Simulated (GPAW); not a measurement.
The system is ZrB.

```
CELL_PARAMETERS angstrom
0.00000 2.32500 2.32500
2.32500 0.00000 2.32500
2.32500 2.32500 0.00000
ATOMIC_POSITIONS crystal
Zr 0.00000 0.00000 0.00000
B 0.50000 0.50000 0.50000
```

Base run:

| Quantity | Value |
| --- | --- |
| Program | GPAW 26.7.0 |
| Functional | PBEsol |
| Potentials or basis | PAW data sets generated in the run's folder for this functional |
| Cutoff | 800 eV |
| Basis | pw |
| k mesh | 10 × 10 × 10 |
| Occupations | fermi-dirac, width 0.05 eV |
| Spin | no spin polarisation |

Its results: pressure 28.6 GPa.

Question: The run is repeated on the same cell with these changes: functional from PBEsol to LDA; potentials or basis from PAW data sets generated in the run's folder for this functional to the program's PAW data sets (release 1.2.1) made for this functional. What comes out?

Answer: Pressure 24.1 GPa.

Caveats: the pressure on the cell as given is tens of GPa (some runs).

Wall times with 2 atoms in the input: PBEsol single point, 24 s; LDA band structure, 45 s. They ran on one thread of Arm Neoverse V2. This isn't a like-for-like benchmark. The hosts were shared with other jobs.
